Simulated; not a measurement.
# AlClH4O2Si: single points with varied inputs, part 2 of 2

Gaussian basis; the settings change from run to run. The steps go on from the part before.

## Step 7: RPA/ANO-RCC-VTZP

Options: the search for lower states set to light.

Input file in.yaml:

```yaml
crystal:
  periodic: [false, false, false]
  atoms:
    - {symbol: O, position_ang: [2.471801, 1.368308, -0.149808]}
    - {symbol: Al, position_ang: [1.474385, 0.110279, 0.345635]}
    - {symbol: Cl, position_ang: [2.313785, -1.379095, 1.524011]}
    - {symbol: O, position_ang: [-0.139633, 0.034736, -0.079818]}
    - {symbol: Si, position_ang: [-1.686982, -0.457173, -0.208267]}
    - {symbol: H, position_ang: [2.161480, 2.091812, -0.692148]}
    - {symbol: H, position_ang: [-2.535048, 0.692893, -0.616201]}
    - {symbol: H, position_ang: [-1.795078, -1.527035, -1.234351]}
    - {symbol: H, position_ang: [-2.176210, -0.981123, 1.093948]}
basis:
  gaussian: {orbitals: ANO-RCC-VTZP}
hamiltonian: {xc: {name: HF}}
correlation: {method: rpa}
scf: {lower_state_search: light}
```

Launch:

```console
dft run in.yaml --threads 4 --pin off --events-out ev --progress --plain --max-ram 10444MiB
```

Output:

```text
Functional definition: HF
  name "HF"
  cite "Fock, Z. Phys. 61, 126 (1930) doi:10.1007/BF01340294"
  parent pbe
  exchange = exact_x
  correlation = 0
1328 factors; integrals over basis functions are off by at most 9.6e-4 eV
mean field evaluation 1: about -31160.7242 eV, gradient 5.4e1 eV
mean field evaluation 2: about -31160.8603 eV, gradient 5.4e1 eV
mean field evaluation 4: about -31166.0674 eV, gradient 3.3e0 eV
mean field evaluation 8: about -31166.1329 eV, gradient 2.6e-1 eV
mean field -31166.13324482 eV, -1145.3342715833 hartree, gradient 2.0e-6 eV, S^2 0.000000; 0 other end points of the search recorded, 0 dependent functions left out
17 core orbitals not correlated: weight in the atoms' cores, before any rotation towards them, 1.000 or more for the frozen orbitals, at most 0.000 for the correlated occupied ones
reference -31166.13324482 eV, -1145.3342715833 hartree; 15, 15 occupied and 186, 186 virtual orbitals, 1328 factors
Total energy: -31193.81107852 eV, -1146.3514132109 hartree
Relativity: scalar
```

Wall time 7 s (4 threads of Arm Neoverse V1, shared host); peak memory 0.6 GiB.

## Step 8: LC-wPBE/def2-SVPD

Set apart from the defaults: unrestricted orbitals, a point charge of 2.00 e beside it, high accuracy.

Changes to in.yaml since step 7:

```diff
@@ -13,5 +13,5 @@
 basis:
-  gaussian: {orbitals: ANO-RCC-VTZP}
-hamiltonian: {xc: {name: HF}}
-correlation: {method: rpa}
-scf: {lower_state_search: light}
+  gaussian: {orbitals: def2-SVPD, point_charges: [{charge: 2.00, position_ang: [5.375, -0.681, 0.046]}]}
+magnetization: {spin_polarized: true, initial_magnetization: 0}
+hamiltonian: {xc: {name: LC-wPBE}}
+accuracy: high
```

Launched as before.

Output:

```text
Functional definition: LC-wPBE
  name "LC-wPBE"
  cite "Vydrov & Scuseria, J. Chem. Phys. 125, 234109 (2006) doi:10.1063/1.2409292"
  cite "Heyd & Scuseria, J. Chem. Phys. 120, 7274 (2004) doi:10.1063/1.1668634"
  cite "Ernzerhof & Perdew, J. Chem. Phys. 109, 3313 (1998) doi:10.1063/1.476928"
  cite "Perdew, Burke & Ernzerhof, Phys. Rev. Lett. 77, 3865 (1996) doi:10.1103/PhysRevLett.77.3865"
  parent pbe
  parameter omega = 0.4/bohr
  exchange = pbe_x_sr(omega) + exact_x_lr(omega)
  correlation = pbe_c
2918 factors; integrals over basis functions are off by at most 3.8e-9 eV
958 factors; integrals over basis functions are off by at most 1.5e-9 eV
mean field evaluation 1: about -31134.0895 eV, gradient 4.9e1 eV
mean field evaluation 2: about -31100.0477 eV, gradient 8.7e1 eV
mean field evaluation 4: about -31142.2107 eV, gradient 9.6e0 eV
mean field evaluation 8: about -31142.8069 eV, gradient 3.4e-1 eV
mean field evaluation 16: about -31142.8134 eV, gradient 6.5e-3 eV
mean field evaluation 32: about -31142.8134 eV, gradient 2.3e-5 eV
mean field evaluation 64: about -31143.0698 eV, gradient 1.6e-4 eV
mean field evaluation 96: about -31142.8753 eV, gradient 1.4e0 eV
mean field -31143.06984504 eV, -1144.4867072743 hartree, gradient 3.5e-8 eV, S^2 1.012962; 9 other end points of the search recorded, 0 dependent functions left out
reference -31143.06984504 eV, -1144.4867072743 hartree; 32, 32 occupied and 121, 121 virtual orbitals, 2918 factors
Total energy: -31143.06984504 eV, -1144.4867072743 hartree
```

Run time: 49 s. Hardware: 4 threads of Arm Neoverse V1, shared host; peak memory 1.1 GiB.

⟨S²⟩ 1.013. The spin excess of 1.01 shows a contaminated determinant.

## Step 9: B2PLYP/6-31G*

This run has multiplicity 3, a point charge of 2.00 e beside it, high accuracy.

Changes to in.yaml since step 8:

```diff
@@ -13,5 +13,6 @@
 basis:
-  gaussian: {orbitals: def2-SVPD, point_charges: [{charge: 2.00, position_ang: [5.375, -0.681, 0.046]}]}
-magnetization: {spin_polarized: true, initial_magnetization: 0}
-hamiltonian: {xc: {name: LC-wPBE}}
+  gaussian: {orbitals: "6-31G*", point_charges: [{charge: 2.00, position_ang: [5.721, -0.058, 0.951]}]}
+magnetization: {spin_polarized: true, initial_magnetization: 2}
+hamiltonian: {xc: {name: B2PLYP}}
 accuracy: high
+output: {forces: true}
```

Same command.

Output:

```text
Functional definition: B2PLYP
  name "B2PLYP"
  cite "Grimme, J. Chem. Phys. 124, 034108 (2006) doi:10.1063/1.2148954"
  cite "Becke, Phys. Rev. A 38, 3098 (1988) doi:10.1103/PhysRevA.38.3098"
  cite "Lee, Yang & Parr, Phys. Rev. B 37, 785 (1988) doi:10.1103/PhysRevB.37.785"
  parameter a = 0.53
  parameter c = 0.27
  exchange = (1 - a)*b88_x + a*exact_x
  correlation = (1 - c)*lyp_c + c*(mp2_os + mp2_ss)
1965 factors; integrals over basis functions are off by at most 5.8e-9 eV
mean field evaluation 1: about -31126.0307 eV, gradient 4.9e1 eV
mean field evaluation 2: about -31126.0776 eV, gradient 4.9e1 eV
mean field evaluation 4: about -31134.3389 eV, gradient 1.8e1 eV
mean field evaluation 8: about -31136.0459 eV, gradient 1.7e0 eV
mean field evaluation 16: about -31136.1544 eV, gradient 1.3e-2 eV
mean field evaluation 32: about -31136.1550 eV, gradient 2.5e-8 eV
mean field evaluation 64: about -31118.7594 eV, gradient 4.9e1 eV
mean field evaluation 96: about -31136.1495 eV, gradient 2.8e-1 eV
mean field -31136.15496554 eV, -1144.2325901398 hartree, gradient 2.5e-8 eV, S^2 2.019503; 6 other end points of the search recorded, 0 dependent functions left out
17 core orbitals not correlated: weight in the atoms' cores, before any rotation towards them, 1.000 or more for the frozen orbitals, at most 0.000 for the correlated occupied ones
reference -31136.15499475 eV, -1144.2325912132 hartree; 16, 14 occupied and 62, 64 virtual orbitals, 1965 factors
second order -20.71157053 eV of doubles, -0.00000000 eV of singles
the calculation of the forces begins
Total energy: -31141.74711880 eV, -1144.4380979814 hartree
Atom 0 at     2.471801     1.368308    -0.149808 Å, force     1.238214     0.289889     0.349415 eV/Å
Atom 1 at     1.474385     0.110279     0.345635 Å, force     3.762449     0.133314     0.138077 eV/Å
Atom 2 at     2.313785    -1.379095     1.524011 Å, force     0.652558    -1.025345     0.963214 eV/Å
Atom 3 at    -0.139633     0.034736    -0.079818 Å, force    -3.211836    -0.008913    -0.544603 eV/Å
Atom 4 at    -1.686982    -0.457173    -0.208267 Å, force     0.594230    -2.203959     0.133269 eV/Å
Atom 5 at     2.161480     2.091812    -0.692148 Å, force    -0.238692     0.792669    -0.557264 eV/Å
Atom 6 at    -2.535048     0.692893    -0.616201 Å, force    -0.548098     0.969853    -0.207957 eV/Å
Atom 7 at    -1.795078    -1.527035    -1.234351 Å, force    -0.064317     0.399523    -0.316784 eV/Å
Atom 8 at    -2.176210    -0.981123     1.093948 Å, force    -0.191771     0.529840     0.324528 eV/Å
Dipole moment:    -3.619203     0.169784    -0.744133 e Å
```

It took 37 s on 4 threads of Arm Neoverse V1, shared host; peak memory 0.87 GiB.

Largest force 3.767 eV/Å, dipole 17.77 D, ⟨S²⟩ 2.020.

## Step 10: wB97M-V/cc-pVDZ

Changes to in.yaml since step 9:

```diff
@@ -13,6 +13,4 @@
 basis:
-  gaussian: {orbitals: "6-31G*", point_charges: [{charge: 2.00, position_ang: [5.721, -0.058, 0.951]}]}
-magnetization: {spin_polarized: true, initial_magnetization: 2}
-hamiltonian: {xc: {name: B2PLYP}}
-accuracy: high
+  gaussian: {orbitals: cc-pVDZ}
+hamiltonian: {xc: {name: wB97M-V}}
 output: {forces: true}
```

The command is unchanged.

Output:

```text
Functional definition: wB97M-V
  name "wB97M-V"
  cite "Mardirossian & Head-Gordon, J. Chem. Phys. 144, 214110 (2016) doi:10.1063/1.4952647"
  cite "Becke, J. Chem. Phys. 107, 8554 (1997) doi:10.1063/1.475007"
  cite "Vydrov & Van Voorhis, J. Chem. Phys. 133, 244103 (2010) doi:10.1063/1.3521275"
  # Of w^i u^j: cxij and so on, Table III.
  parameter omega = 0.3/bohr
  parameter cx = 0.15
  parameter cx01 = 1.007
  parameter cx10 = 0.259
  parameter css00 = 0.443
  parameter css04 = -1.437
  parameter css10 = -4.535
  parameter css20 = -3.390
  parameter css43 = 4.278
  parameter cos00 = 1.000
  parameter cos10 = 1.358
  parameter cos20 = 2.924
  parameter cos21 = -8.812
  parameter cos60 = -1.390
  parameter cos61 = 9.142
  parameter b = 6.0
  parameter c = 0.01
  gx(w, u) = 1 - cx + cx01*u + cx10*w
  gss(w, u) = css00 + css04*u^4 + css10*w + css20*w^2 + css43*w^4*u^3
  gos(w, u) = cos00 + cos10*w + (cos20 + cos21*u)*w^2 + (cos60 + cos61*u)*w^6
  exchange = spin_sum(e_x_unif_sr(omega)*gx(b97_w, b97_u_x)) + cx*exact_x_sr(omega) + exact_x_lr(omega)
  correlation = spin_sum(e_c_pw_mod_same_spin*gss(b97_w, b97_u_same))
      + integral(e_c_pw_mod_opposite_spin*gos(b97_w_opposite, b97_u_opposite)) + vv10(b, c)
985 factors; integrals over basis functions are off by at most 9.6e-4 eV
298 factors; integrals over basis functions are off by at most 8.4e-6 eV
mean field evaluation 1: about -31152.0464 eV, gradient 6.3e1 eV
mean field evaluation 2: about -31149.9863 eV, gradient 7.4e1 eV
mean field evaluation 4: about -31159.1710 eV, gradient 1.9e0 eV
mean field evaluation 8: about -31159.2730 eV, gradient 1.7e-1 eV
mean field evaluation 16: about -31159.2731 eV, gradient 2.6e-5 eV
mean field -31159.27307644 eV, -1145.0821650453 hartree, gradient 2.6e-5 eV, S^2 0.000000; 0 other end points of the search recorded, 0 dependent functions left out
the calculation of the forces begins
reference -31159.27313025 eV, -1145.0821670228 hartree; 32, 32 occupied and 70, 70 virtual orbitals, 985 factors
Total energy: -31159.27313025 eV, -1145.0821670228 hartree
Atom 0 at     2.471801     1.368308    -0.149808 Å, force     0.715889     0.472942    -0.086815 eV/Å
Atom 1 at     1.474385     0.110279     0.345635 Å, force     0.299180    -0.294001     0.272062 eV/Å
Atom 2 at     2.313785    -1.379095     1.524011 Å, force     0.225488    -0.400267     0.317118 eV/Å
Atom 3 at    -0.139633     0.034736    -0.079818 Å, force     0.377445     0.439746    -0.178803 eV/Å
Atom 4 at    -1.686982    -0.457173    -0.208267 Å, force    -1.413295    -0.471282    -0.110281 eV/Å
Atom 5 at     2.161480     2.091812    -0.692148 Å, force    -0.105644     0.278923    -0.205866 eV/Å
Atom 6 at    -2.535048     0.692893    -0.616201 Å, force    -0.054760     0.073298    -0.024981 eV/Å
Atom 7 at    -1.795078    -1.527035    -1.234351 Å, force    -0.010051    -0.066960    -0.067141 eV/Å
Atom 8 at    -2.176210    -0.981123     1.093948 Å, force    -0.034252    -0.032399     0.084706 eV/Å
Dipole moment:    -0.237555     0.273914    -0.238710 e Å
```

It took 6 s on 4 threads of Arm Neoverse V1, shared host.

Largest force 1.494 eV/Å, dipole 2.09 D.

## Step 11: The runs in one table

```tsv
level	charge	multiplicity	geometry	functions	energy (eV)	time
B2PLYP/cc-pVDZ	0	1	relaxed	102	-31147.940	0.95 s
RPBE/def2-SVPD	0	1	relaxed	153	-31148.004	1.6 s
RPBE/x2c-TZVPPall	0	1	relaxed, point charge	244	-31232.658	10 s
CAM-B3LYP/x2c-TZVPPall	0	1	relaxed, point charge	244	-31235.635	3.2 s
SVWN5/def2-mTZVPP	-1	2	relaxed	144	-31034.374	1.6 s
RPA/ANO-RCC-VTZP	0	1	relaxed	218	-31193.811	7 s
LC-wPBE/def2-SVPD	0	1	relaxed, point charge	153	-31143.070	49 s
B2PLYP/6-31G*	0	3	relaxed, point charge	95	-31141.747	37 s
wB97M-V/cc-pVDZ	0	1	relaxed	102	-31159.273	6 s
```

## Step 12: What came out

What follows sums up all 2 parts.

```
                                         quantity                    value
                                             runs                        9
                                         quickest   B2PLYP/cc-pVDZ, 0.95 s
                                          slowest  LC-wPBE/def2-SVPD, 49 s
spread of total energies, same state and geometry                  45.9 eV
                  dipole, same state and geometry           1.93 to 2.09 D
```

LC-wPBE/def2-SVPD took 51 times as long as B2PLYP/cc-pVDZ. The jobs differ in tasks and options as well as level. Total energies at one charge and spin differ by 46 eV between levels, so only differences within one level mean anything. Some of these runs are scalar-relativistic and others not, which shifts the totals of all-electron atoms past neon by eV; core potentials, where a basis has them, take the core out of the total altogether. At the PBE0-D4/def2-TZVP geometry and in the same state, runs without warnings or point charges leave forces up to 1.49 eV/Å (wB97M-V/cc-pVDZ).
